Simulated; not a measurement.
# P2W (001): surface energy and levels, part 2 of 4

Aim: for P2W, cut the (001) surface, relax it and get its surface energy and levels.

DFT PBEsol, scalar-relativistic, plane waves, PAW.

### Step 5. Changed: n_extra_bands 8

Contents of input.yaml:

```yaml
crystal:
  lattice:
    - [3.1472024722, 0.0, 0.0]
    - [-1.5736012361, 4.2282262513, 0.0]
    - [0.0, 0.0, 26.2534370937]
  atoms:
    - { symbol: W, position: [0.2839846354, 0.5679692709, 0.2856768801] }
    - { symbol: P, position: [0.5705845839, 0.1411691678, 0.3118308527] }
    - { symbol: P, position: [0.8595751812, 0.7191503624, 0.3616517786] }
    - { symbol: W, position: [0.1461751297, 0.2923502594, 0.3878057512] }
    - { symbol: P, position: [0.558139043, 0.1162780859, 0.4544765278] }
    - { symbol: P, position: [0.3021804873, 0.6043609746, 0.4666646117] }
    - { symbol: W, position: [0.7141444006, 0.4282888011, 0.5333353883] }
    - { symbol: P, position: [0.000744349, 0.0014886981, 0.559489361] }
    - { symbol: P, position: [0.2897349463, 0.5794698927, 0.6093102868] }
    - { symbol: W, position: [0.5763348948, 0.1526697897, 0.6354642595] }
    - { symbol: P, position: [0.9882988081, 0.9765976162, 0.7021350361] }
    - { symbol: P, position: [0.7323402524, 0.4646805049, 0.7143231199] }
basis:
  ecutwfc: 420
kpoints:
  mp_grid: { grid: [12, 8, 1] }
hamiltonian:
  xc: pbesol
scf:
  occupations: { method: gaussian, width: 0.1 }
  n_extra_bands: 8
output:
  forces: true
  eigenvalues: true
efield:
  axis: 3
  dipole_correction: true
  ramp_width: 0.04
```

Started as:

```bash
dft run input.yaml --threads 2 --pin off --max-ram 5632MiB --backend cpu --events-out ev --progress --plain --runs-dir out
```

Log, cut to the lines that bear on the results:

```text
Warning: crystal.symmetry: narrowed to the stabiliser of the k-point mesh — unitary ops 2 → 1; excluded 1 operation that carries a point of the 12×8×1 mesh (shift [0, 0, 0]) off the mesh (the run samples exactly the mesh kpoints.mp_grid names, as under crystal.symmetry.detect: false, and [...]
Warning: RAYON_NUM_THREADS=2 ignored (pool sized by the plan → 2); use --threads N
scf.n_extra_bands = 8 over 48 filled bands (N_el = 96.0): the run solves 56 bands
[...]
Pseudopotentials: kind: paw
Pseudopotential: W, paw, valence charge 14, recommended cutoff 420 eV (normal), W.paw
[...]
Levels:          The Fermi level and band energies are counted from a zero that moves with the ramp; work functions are not
[...]
--- Forces (eV/Å), atoms counted from 1 ---
  atom   1  W     -0.00431028     0.09105844     2.19880066
  atom   2  P      0.00088442     0.25498751    -1.13385975
  atom   3  P      0.00217434    -0.19711141    -0.94817613
  atom   4  W      0.00219484    -0.09832623    -0.05101442
  atom   5  P     -0.00080465     0.01912808    -0.16746187
  atom   6  P     -0.00050977    -0.03757228    -0.01914823
  atom   7  W     -0.00181170     0.10129444     0.31343458
  atom   8  P     -0.00034171    -0.01003159    -0.01216338
[...]
--- Band table (eV; the first three rows and the last of 50) ---
[...]
```

Run time: 44 s. Hardware: 2 threads of Arm Neoverse V2, shared host; peak memory 0.95 GiB.

| run | ending | energy change | gap (eV) | force (eV/Å) | cycles | time |
| --- | --- | --- | --- | --- | --- | --- |
| step 4 | converged | 0 | 0.00 | 2.20 | 10 | 67 s |
| variant | converged | 0.0 meV/atom | 0.00 | 2.20 | 10 | 44 s |

Energy and cycle count are those of the reference, so the change (band count) left the result and the number of cycles as they were.

(Continued in part 3 of 4.)
